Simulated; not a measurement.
# TaGe2: one candidate structure, part 3 of 4

Where does TaGe2 go from the start given, structure reported for this formula (P6_222, No. 180)?

DFT PBE, scalar-relativistic, plane waves, PAW. Earlier steps stand in the parts before.

### 4 Relaxing cell and atoms

The input, input.yaml:

```yaml
crystal:
  lattice:
    - [5.0037107536, 0.0, 0.0]
    - [-2.5018553768, 4.3333406258, 0.0]
    - [0.0, 0.0, 6.8060731898]
  atoms:
    - { symbol: Ta, position: [0.5, 0.0, 0.5] }
    - { symbol: Ta, position: [0.5, 0.5, 0.8333333333] }
    - { symbol: Ta, position: [0.0, 0.5, 0.1666666667] }
    - { symbol: Ge, position: [0.1644593268, 0.3289186537, 0.5] }
    - { symbol: Ge, position: [0.8355406732, 0.1644593268, 0.8333333333] }
    - { symbol: Ge, position: [0.6710813463, 0.8355406732, 0.1666666667] }
    - { symbol: Ge, position: [0.8355406732, 0.6710813463, 0.5] }
    - { symbol: Ge, position: [0.1644593268, 0.8355406732, 0.8333333333] }
    - { symbol: Ge, position: [0.3289186537, 0.1644593268, 0.1666666667] }
basis:
  ecutwfc: 420
kpoints:
  mp_grid: { grid: [12, 12, 6] }
hamiltonian:
  xc: pbe
scf:
  occupations: { method: gaussian, width: 0.1 }
output:
  forces: true
  stress: true
  eigenvalues: true
relax:
  adjacent_minimum: "off"
  f_tol: 0.01
  max_steps: 80
  cell: { stress_tol: 0.05 }
```

Run with:

```sh
dft run input.yaml --threads 1 --pin off --max-ram 2560MiB --backend cpu --events-out ev --progress --plain --runs-dir out
```

The program printed:

```text
Warning: RAYON_NUM_THREADS=1 ignored (pool sized by the plan → 1); use --threads N
Engine: dft, x86_64-unknown-linux-gnu
Pseudopotentials: kind: paw
Pseudopotential: Ta, paw, valence charge 13, recommended cutoff 420 eV (normal), Ta.paw
Pseudopotential: Ge, paw, valence charge 14, recommended cutoff 420 eV (normal), Ge.paw
Functional definition: PBE
  parameter kappa = 0.804
  parameter beta = 0.06672455060314922
  exchange = pbe_x(kappa = kappa, mu = beta*pi^2/3)
  correlation = pbe_c(beta = beta)
Crystal: 9 atoms, lattice volume = 147.575 Å³
Basis set: ecut = 420 eV, 2885 PW (Γ), exchange–correlation on 72×72×96 points (8 copies of the dense FFT grid, shifted against one another)
Bands: 74, of which v1, the nominal top of the filled ones, is band 62 counted from 1 (61 counted from 0)
Symmetry: 12 space group operations
Space group: P6222 (ITA 180), of the structure as read, at distance tolerance 5.3e-5 Å
k-points: 76 of 864 (time reversal used)
Non-local potential: Ta, projectors of the file, l = 0: 3, l = 1: 2, l = 2: 2, l = 3: 1
Non-local potential: Ge, projectors of the file, l = 0: 2, l = 1: 2, l = 2: 3, l = 3: 1
PAW form: soft (Blöchl's): semilocal exchange-correlation on the pseudo side does not see the compensation charge
PAW one-centre angular grid: Ta, 590 points (default); XC on 64 Gauss nodes
PAW one-centre angular grid: Ge, 590 points (default); XC on 64 Gauss nodes
Initial density: superposition of atomic densities (neutral atoms: chi_scale 0, normalization atom), corrected by the library's trained network
Initial wavefunctions: pseudopotential atomic-orbital guess
Functional: x = pbe(κ = 0.804, μ = 0.2195149727645171), c = pbe(β = 0.06672455060314922)
SCF iter   1: F=—  HF=-55568.642051 eV  |F-HF|=—  |Δ(HF+E_count)|=         —  Δρ=2.75e-3  dr2=6.83e-3  ethr=1.77e-3  ⟨swp⟩=5.7  Hψ=22846  notcnv=0
preconditioner: auto → Kerker (q_TF=auto, 2.647 Å⁻¹)  [metal: Δε(μ)=0.015 eV  Ē_g=19.407 eV  σ=0.100 eV  W_gap=0.09  n_scr=40 (ndim 8)  ℏωp=30.4 eV  f_vac=0.000  D(μ)=4.27/eV (n_scr^D=22)]
SCF iter   2: F=—  HF=-55568.644389 eV  |F-HF|=—  |Δ(HF+E_count)|=   2.34e-3  Δρ=1.64e-3  dr2=2.72e-3  ethr=5.56e-6  ⟨swp⟩=2.0  Hψ=7382  notcnv=0
SCF iter   3: F=—  HF=-55568.645429 eV  |F-HF|=—  |Δ(HF+E_count)|=   1.04e-3  Δρ=1.81e-4  dr2=7.31e-5  ethr=2.21e-6  ⟨swp⟩=2.0  Hψ=6650  notcnv=0
SCF iter   4: F=—  HF=-55568.645537 eV  |F-HF|=—  |Δ(HF+E_count)|=   1.08e-4  Δρ=5.48e-5  dr2=4.06e-6  ethr=5.94e-8  ⟨swp⟩=2.0  Hψ=6645  notcnv=0
SCF iter   5: F=—  HF=-55568.645537 eV  |F-HF|=—  |Δ(HF+E_count)|=   5.65e-7  Δρ=1.72e-5  dr2=3.33e-7  ethr=3.30e-9  ⟨swp⟩=2.0  Hψ=8928  notcnv=0
SCF iter   6: F=-55568.645537 eV  HF=-55568.645537 eV  |F-HF|=7.92e-8  |Δ(HF+E_count)|=   3.16e-7  Δρ=8.60e-6  dr2=8.62e-8  ethr=8.13e-11  ⟨swp⟩=7.7  Hψ=23597  notcnv=0
SCF 1 converged in 6 iterations: F = -55568.645537 eV  dr2 = 8.62e-8
relax step   1: F+E_penalty+E_count = -55568.64553685 eV  Δ(F+E_penalty+E_count) = +0.000e0 eV  max|allowed force component| = 1.600e-2 eV/Å  Δτ_max = 0.0000 Å  P = +0.065 GPa  Ω = 147.575 Å³  (6 SCF iters, dr2 threshold 1.00e-7 eV, accepted)
Crystal: 9 atoms, lattice volume = 147.921 Å³
Initial density: handed on by an earlier stage of this run
Initial wavefunctions: those handed on with the density
iter 1 solved again at ethr=3.13e-7 eV; its pass at ethr=3.10e-3 eV (dr2=3.85e-4 eV) is discarded
SCF iter   1: F=—  HF=-55568.645361 eV  |F-HF|=—  |Δ(HF+E_count)|=         —  Δρ=5.65e-4  dr2=5.10e-4  ethr=3.13e-7  ⟨swp⟩=2.6  Hψ=23244  notcnv=0
preconditioner: auto → Kerker (q_TF=auto, 2.646 Å⁻¹)  [metal: Δε(μ)=0.014 eV  Ē_g=19.402 eV  σ=0.100 eV  W_gap=0.08  n_scr=40 (ndim 8)  ℏωp=30.4 eV  f_vac=0.000  D(μ)=4.20/eV (n_scr^D=22)]
SCF iter   2: F=—  HF=-55568.645260 eV  |F-HF|=—  |Δ(HF+E_count)|=   1.00e-4  Δρ=3.25e-4  dr2=1.72e-4  ethr=3.13e-7  ⟨swp⟩=1.6  Hψ=5698  notcnv=0
SCF iter   3: F=—  HF=-55568.645315 eV  |F-HF|=—  |Δ(HF+E_count)|=   5.54e-5  Δρ=5.65e-5  dr2=4.28e-6  ethr=1.39e-7  ⟨swp⟩=2.6  Hψ=9051  notcnv=0
SCF iter   4: F=—  HF=-55568.645313 eV  |F-HF|=—  |Δ(HF+E_count)|=   2.66e-6  Δρ=2.45e-5  dr2=6.12e-7  ethr=3.48e-9  ⟨swp⟩=2.0  Hψ=9389  notcnv=0
iter 5 did not close the SCF: its close was put off for the readings that it lacked (scf_convergence_deferred on its scf_iter line)
SCF iter   5: F=-55568.645313 eV  HF=-55568.645313 eV  |F-HF|=2.61e-8  |Δ(HF+E_count)|=   5.55e-8  Δρ=5.03e-6  dr2=3.95e-8  ethr=4.98e-10  ⟨swp⟩=3.0  Hψ=10619  notcnv=0
SCF iter   6: F=-55568.645313 eV  HF=-55568.645313 eV  |F-HF|=6.11e-10  |Δ(HF+E_count)|=   7.44e-9  Δρ=8.59e-7  dr2=1.56e-9  ethr=3.21e-11  ⟨swp⟩=1.6  Hψ=16830  notcnv=0
SCF 2 converged in 6 iterations: F = -55568.645313 eV  dr2 = 1.56e-9
relax step   2: F+E_penalty+E_count = -55568.64531272 eV  Δ(F+E_penalty+E_count) = +2.241e-4 eV  max|allowed force component| = 1.877e-2 eV/Å  Δτ_max = 0.0031 Å  P = -0.210 GPa  Ω = 147.921 Å³  energy of the carried Pulay correction = -1.078e-4 eV  (6 SCF iters, dr2 threshold 1.85e-7 eV, rejected (line search))
Crystal: 9 atoms, lattice volume = 147.683 Å³
iter 1 solved again at ethr=1.04e-7 eV; its pass at ethr=3.10e-3 eV (dr2=1.28e-4 eV) is discarded
SCF iter   1: F=—  HF=-55568.645852 eV  |F-HF|=—  |Δ(HF+E_count)|=         —  Δρ=3.12e-4  dr2=1.68e-4  ethr=1.04e-7  ⟨swp⟩=2.5  Hψ=22768  notcnv=0
preconditioner: auto → Kerker (q_TF=auto, 2.646 Å⁻¹)  [metal: Δε(μ)=0.016 eV  Ē_g=19.400 eV  σ=0.100 eV  W_gap=0.09  n_scr=40 (ndim 8)  ℏωp=30.4 eV  f_vac=0.000  D(μ)=4.24/eV (n_scr^D=22)]
SCF iter   2: F=—  HF=-55568.645827 eV  |F-HF|=—  |Δ(HF+E_count)|=   2.59e-5  Δρ=1.78e-4  dr2=5.58e-5  ethr=1.04e-7  ⟨swp⟩=1.8  Hψ=5785  notcnv=0
SCF iter   3: F=—  HF=-55568.645914 eV  |F-HF|=—  |Δ(HF+E_count)|=   8.77e-5  Δρ=3.10e-5  dr2=1.30e-6  ethr=4.54e-8  ⟨swp⟩=2.0  Hψ=6605  notcnv=0
SCF iter   4: F=—  HF=-55568.645920 eV  |F-HF|=—  |Δ(HF+E_count)|=   6.03e-6  Δρ=1.30e-5  dr2=1.82e-7  ethr=1.06e-9  ⟨swp⟩=2.0  Hψ=9390  notcnv=0
SCF iter   5: F=—  HF=-55568.645920 eV  |F-HF|=—  |Δ(HF+E_count)|=   2.67e-8  Δρ=2.94e-6  dr2=1.29e-8  ethr=1.48e-10  ⟨swp⟩=2.9  Hψ=10299  notcnv=0
SCF iter   6: F=—  HF=-55568.645920 eV  |F-HF|=—  |Δ(HF+E_count)|=   1.95e-9  Δρ=4.88e-7  dr2=5.02e-10  ethr=1.05e-11  ⟨swp⟩=2.0  Hψ=7004  notcnv=0
SCF iter   7: F=-55568.645920 eV  HF=-55568.645920 eV  |F-HF|=1.46e-11  |Δ(HF+E_count)|=  7.28e-11  Δρ=1.12e-7  dr2=3.20e-11  ethr=1.00e-12  ⟨swp⟩=4.1  Hψ=16870  notcnv=0
SCF 3 converged in 7 iterations: F = -55568.645920 eV  dr2 = 3.20e-11
relax step   3: F+E_penalty+E_count = -55568.64592026 eV  Δ(F+E_penalty+E_count) = -3.834e-4 eV  max|allowed force component| = 6.164e-4 eV/Å  Δτ_max = 0.0014 Å  P = -0.009 GPa  Ω = 147.683 Å³  energy of the carried Pulay correction = -3.369e-5 eV  (7 SCF iters, accepted)
Initial wavefunctions: pseudopotential atomic-orbital guess (no wavefunctions were taken with the density)
iter 1 solved again at ethr=7.11e-9 eV; its pass at ethr=3.10e-3 eV (dr2=8.74e-6 eV) is discarded
SCF iter   1: F=—  HF=-55568.645852 eV  |F-HF|=—  |Δ(HF+E_count)|=         —  Δρ=1.90e-6  dr2=6.87e-10  ethr=7.11e-9  ⟨swp⟩=3.2  Hψ=39257  notcnv=0
preconditioner: auto → Kerker (q_TF=auto, 2.646 Å⁻¹)  [metal: Δε(μ)=0.017 eV  Ē_g=19.403 eV  σ=0.100 eV  W_gap=0.10  n_scr=40 (ndim 8)  ℏωp=30.4 eV  f_vac=0.000  D(μ)=4.24/eV (n_scr^D=22)]
SCF iter   2: F=—  HF=-55568.645961 eV  |F-HF|=—  |Δ(HF+E_count)|=   1.09e-4  Δρ=1.07e-6  dr2=2.93e-10  ethr=1.00e-12  ⟨swp⟩=3.0  Hψ=11642  notcnv=0
iter 3 did not close the SCF: its close was put off for the readings that it lacked (scf_convergence_deferred on its scf_iter line)
SCF iter   3: F=-55568.645961 eV  HF=-55568.645961 eV  |F-HF|=8.73e-11  |Δ(HF+E_count)|=  2.84e-10  Δρ=5.25e-7  dr2=6.72e-11  ethr=1.00e-12  ⟨swp⟩=1.0  Hψ=5624  notcnv=0
iter 4 did not close the SCF: its close was put off for the readings that it lacked (scf_convergence_deferred on its scf_iter line)
SCF iter   4: F=-55568.645961 eV  HF=-55568.645961 eV  |F-HF|=7.28e-12  |Δ(HF+E_count)|=  1.09e-10  Δρ=4.60e-8  dr2=2.30e-12  ethr=1.00e-12  ⟨swp⟩=1.0  Hψ=5624  notcnv=0
iter 5 did not close the SCF: its close was put off for the readings that it lacked (scf_convergence_deferred on its scf_iter line)
SCF iter   5: F=-55568.645961 eV  HF=-55568.645961 eV  |F-HF|=1.46e-11  |Δ(HF+E_count)|=  7.28e-12  Δρ=2.20e-8  dr2=6.79e-13  ethr=1.00e-12  ⟨swp⟩=1.0  Hψ=5624  notcnv=0
iter 6 did not close the SCF: its close was put off for the readings that it lacked (scf_convergence_deferred on its scf_iter line)
SCF iter   6: F=-55568.645961 eV  HF=-55568.645961 eV  |F-HF|=0.00e0  |Δ(HF+E_count)|=  1.46e-11  Δρ=3.62e-9  dr2=3.29e-14  ethr=1.00e-12  ⟨swp⟩=1.0  Hψ=5624  notcnv=0
SCF iter   7: F=-55568.645961 eV  HF=-55568.645961 eV  |F-HF|=2.18e-11  |Δ(HF+E_count)|=  7.28e-12  Δρ=1.37e-9  dr2=3.99e-15  ethr=1.00e-12  ⟨swp⟩=1.1  Hψ=11600  notcnv=0
SCF 4 converged in 7 iterations: F = -55568.645961 eV  dr2 = 3.99e-15
relax step   4: F+E_penalty+E_count = -55568.64596108 eV  Δ(F+E_penalty+E_count) = -4.083e-5 eV  max|allowed force component| = 6.152e-4 eV/Å  Δτ_max = 0.0000 Å  P = -0.009 GPa  Ω = 147.683 Å³  stress off target by 3.98e-2 GPa  SCF on the basis re-selected at this cell (its energy is not comparable with the rows above)  (7 SCF iters)
basis re-selected at this cell: Δ(F+E_penalty+E_count) = -4.083e-5 eV, ΔP = +0.000 GPa vs the last step (what re-selecting the basis moved, of the pressure what is left beyond the Pulay correction that the steps carried, after the strain that the cell walked since its last selection, with what the two solves' SCF thresholds leave and, on support functions, any second-order correction that the steps lacked; it is no measure of the basis error at this ecutwfc). This SCF's stress stands 3.98e-2 GPa from its target on what of the cell is left free (relax.cell.stress_tol is 5.00e-2 GPa) and its largest allowed force component is 6.15e-4 eV/Å (relax.f_tol is 1.00e-2 eV/Å): within both
SCF converged after 7 iterations
Free energy (F): -55568.645961 eV
Harris-Foulkes:  -55568.645961 eV  (|F-HF|=2.18e-11)
Internal energy: -55568.624763 eV  (E = F + TS)
E sigma→0 (E₀):  -55568.635362 eV
Entropy (-TS):   -0.021198 eV (-2.355 meV/atom)
Fermi energy:    16.073039 eV
--- Per-component energies (eV) ---
  E_band       = -726.704274
  E_kinetic    = 1773.969989
  E_local      = -13650.679544  (includes V_loc(G=0)·N_el)
  E_nonlocal   = 2553.892472
  E_hartree    = 5910.211214
  E_xc         = -1114.721336
  E_vxc        = -1008.176914  (∫ρ·V_xc dr)
  E_paw        = -37309.005152  (= ΣΔE_a)
  E_vpaw       = -2216.134984  (= ΣTr[D̂ρ^β])
  E_aug_tail   = 0.002278  (compensation charges beyond the density's cutoff)
  E_ewald      = -13732.294684
  E_smearing   = -0.021198  (= −TS)
  E_closure    = -0.000000  (closes the sum)
  Σ components = -55568.645961   (vs F -55568.645961, Δ=0.00e0)
--- Forces (eV/Å), atoms counted from 1 ---
  atom   1  Ta    -0.00000000     0.00000000    -0.00000000
  atom   2  Ta     0.00000000    -0.00000000     0.00000000
  atom   3  Ta     0.00000000    -0.00000000    -0.00000000
  atom   4  Ge    -0.00000000    -0.00061519    -0.00000000
  atom   5  Ge     0.00053277    -0.00030760     0.00000000
  atom   6  Ge     0.00053277     0.00030760    -0.00000000
  atom   7  Ge    -0.00000000     0.00061519     0.00000000
  atom   8  Ge    -0.00053277     0.00030760    -0.00000000
  atom   9  Ge    -0.00053277    -0.00030760     0.00000000
  max |Σ_I F_I| component: 1.99e-17 eV/Å
--- Stress (GPa, compression-positive) ---
        0.006948       0.000000       0.000000
        0.000000       0.006948      -0.000000
        0.000000      -0.000000      -0.039802
  P = ⅓ Tr σ = -0.0086 GPa (-0.086 kbar)
--- Band table (eV; the first three rows and the last of 76) ---
  k-point 0: bands = ["-52.1168", "-52.1085", "-52.1085", "-18.7140", "-18.7140", "-18.7019", "-18.6591", "-18.6591", "-18.6109", "-18.5961", "-18.5906", "-18.5906", "-8.7091", "-8.6485", "-8.6485", "-8.6324", "-8.6324", "-8.5922", "-8.5879", "-8.5879", "-8.5834", "-8.5774", "-8.5759", "-8.5732", "-8.5732", "-8.5691", "-8.5691", "-8.5560", "-8.5560", "-8.5416", "-8.5283", "-8.5283", "-8.5282", "-8.5282", "-8.5265", "-8.5037", "-8.5026", "-8.4981", "-8.4981", "-8.4967", "-8.4967", "-8.4601", "2.6489", "5.7523", "5.7523", "8.9869", "8.9869", "10.1398", "10.3696", "10.6142", "10.6142", "12.5233", "12.5233", "12.6892", "13.6774", "13.6774", "13.7775", "13.8228", "13.8228", "13.9628", "13.9628", "14.5317", "16.9909", "18.4109", "18.6219", "18.6219", "19.1044", "19.1847", "19.5241", "19.5241", "19.7334", "19.7334", "19.9275", "20.3112"]
  k-point 1: bands = ["-52.1165", "-52.1103", "-52.1070", "-18.7293", "-18.6989", "-18.6940", "-18.6603", "-18.6602", "-18.6156", "-18.6009", "-18.5975", "-18.5798", "-8.7033", "-8.6526", "-8.6503", "-8.6411", "-8.6157", "-8.6011", "-8.5962", "-8.5946", "-8.5878", "-8.5751", "-8.5746", "-8.5721", "-8.5711", "-8.5653", "-8.5632", "-8.5593", "-8.5483", "-8.5405", "-8.5381", "-8.5300", "-8.5261", "-8.5259", "-8.5121", "-8.5048", "-8.5037", "-8.5028", "-8.5000", "-8.4964", "-8.4935", "-8.4638", "2.7500", "4.9307", "6.5658", "8.7382", "9.2909", "10.2310", "10.3093", "10.4993", "10.9627", "11.6074", "12.4158", "12.4231", "13.5556", "13.7926", "13.8196", "13.9728", "14.0730", "14.1272", "14.4679", "14.5781", "17.2300", "18.2019", "18.6345", "18.6586", "19.2186", "19.3224", "19.3293", "19.3716", "19.4376", "19.8226", "19.9120", "19.9580"]
  k-point 2: bands = ["-52.1155", "-52.1122", "-52.1061", "-18.7388", "-18.6903", "-18.6713", "-18.6668", "-18.6616", "-18.6289", "-18.6059", "-18.6010", "-18.5721", "-8.6867", "-8.6631", "-8.6525", "-8.6403", "-8.6159", "-8.6085", "-8.6078", "-8.6015", "-8.5976", "-8.5721", "-8.5691", "-8.5680", "-8.5650", "-8.5644", "-8.5606", "-8.5567", "-8.5438", "-8.5395", "-8.5308", "-8.5305", "-8.5251", "-8.5238", "-8.5107", "-8.5090", "-8.5037", "-8.5030", "-8.4995", "-8.4967", "-8.4901", "-8.4732", "3.0488", "4.1717", "7.2683", "8.5767", "9.6093", "10.1442", "10.4883", "10.5205", "10.6389", "11.7450", "11.7886", "11.8692", "13.5466", "13.7664", "13.9012", "14.0669", "14.1093", "14.2539", "14.3374", "15.9714", "17.4936", "17.9947", "18.6426", "18.7090", "18.8310", "19.1707", "19.2493", "19.4720", "19.8019", "19.8081", "19.8554", "19.9024"]
  k-point 75: bands = ["-52.1140", "-52.1099", "-52.1099", "-18.7310", "-18.7210", "-18.7210", "-18.6434", "-18.6434", "-18.6136", "-18.5925", "-18.5925", "-18.5878", "-8.6877", "-8.6596", "-8.6596", "-8.6506", "-8.6506", "-8.6223", "-8.6216", "-8.5894", "-8.5894", "-8.5847", "-8.5847", "-8.5795", "-8.5682", "-8.5592", "-8.5592", "-8.5588", "-8.5408", "-8.5408", "-8.5232", "-8.5232", "-8.5088", "-8.5065", "-8.5049", "-8.5049", "-8.5008", "-8.5008", "-8.4951", "-8.4920", "-8.4920", "-8.4671", "5.4242", "5.4242", "5.5696", "6.6430", "6.6430", "7.9672", "11.2555", "11.4056", "11.4056", "11.4366", "13.4145", "13.4145", "13.5161", "13.5161", "13.5398", "13.8464", "15.3604", "15.3604", "16.0299", "16.0299", "16.9333", "17.9216", "17.9216", "17.9757", "18.4850", "18.4850", "18.9135", "18.9135", "18.9722", "19.2610", "19.6824", "20.3578"]
--- Relaxed structure (3 steps of the walk, 2 accepted, 1 SCFs on fresh bases) ---
  F+E_penalty+E_count = -55568.64596108 eV   max|allowed force component| = 6.152e-4 eV/Å   (the final SCF, on the basis selected at the relaxed cell)
  cell:  # Å, volume = 147.6829 Å³
    - [5.008196081538443, 0.0, 0.0]
    - [-2.5040980407692217, 4.337225033745974, 5.264270285028013e-35]
    - [0.0, 8.268218897319326e-35, 6.798871370293201]
  atoms:
    - { symbol: Ta, position: [0.5, 2.78000089207407e-21, 0.5000000000000001] }
    - { symbol: Ta, position: [0.5, 0.5, 0.8333333333333335] }
    - { symbol: Ta, position: [-1.5886153844505185e-36, 0.5, 0.1666666666666667] }
    - { symbol: Ge, position: [0.16429488677271004, 0.32858977354541996, 0.5000000000000001] }
    - { symbol: Ge, position: [0.8357051132272901, 0.16429488677271, 0.8333333333333335] }
    - { symbol: Ge, position: [0.67141022645458, 0.83570511322729, 0.1666666666666667] }
    - { symbol: Ge, position: [0.8357051132272899, 0.6714102264545799, 0.5000000000000001] }
    - { symbol: Ge, position: [0.16429488677270998, 0.83570511322729, 0.8333333333333335] }
    - { symbol: Ge, position: [0.3285897735454199, 0.16429488677271, 0.1666666666666667] }
```

Run time: 3 min. Hardware: 1 thread of INTEL XEON PLATINUM 8581C at 2.30GHz (Emerald Rapids), shared host; peak memory 0.86 GiB.

The steps of the relaxation:

```
step  E - E(step 1) (eV/cell)  largest force component (eV/Å)  pressure (GPa)  volume (Å³)
   1                   0.0000                          0.0160            0.07       147.57
   2                   0.0002                          0.0188           -0.21       147.92
   3                  -0.0004                          0.0006           -0.01       147.68
   4                  -0.0004                          0.0006           -0.01       147.68
```

Step 1 is the start. Step 4 repeats the geometry before it on a plane-wave basis chosen anew for that cell, so its energy need not be comparable with the rows above. Step 2 was tried and not accepted.

|  | before | after | change |
| --- | --- | --- | --- |
| a (Å) | 5.004 | 5.008 | +0.1 % |
| b (Å) | 5.004 | 5.008 | +0.1 % |
| c (Å) | 6.806 | 6.799 | -0.1 % |
| volume (Å³/atom) | 16.40 | 16.41 | +0.1 % |
| shortest distance (Å) | 2.679 | 2.677 | -0.1 % |
| space group (0.01 Å) | P6_222 | P6_222 | same |

The run keeps the 12 symmetry operations of the start, so it could not have lowered the symmetry.

(Continued in part 4 of 4.)
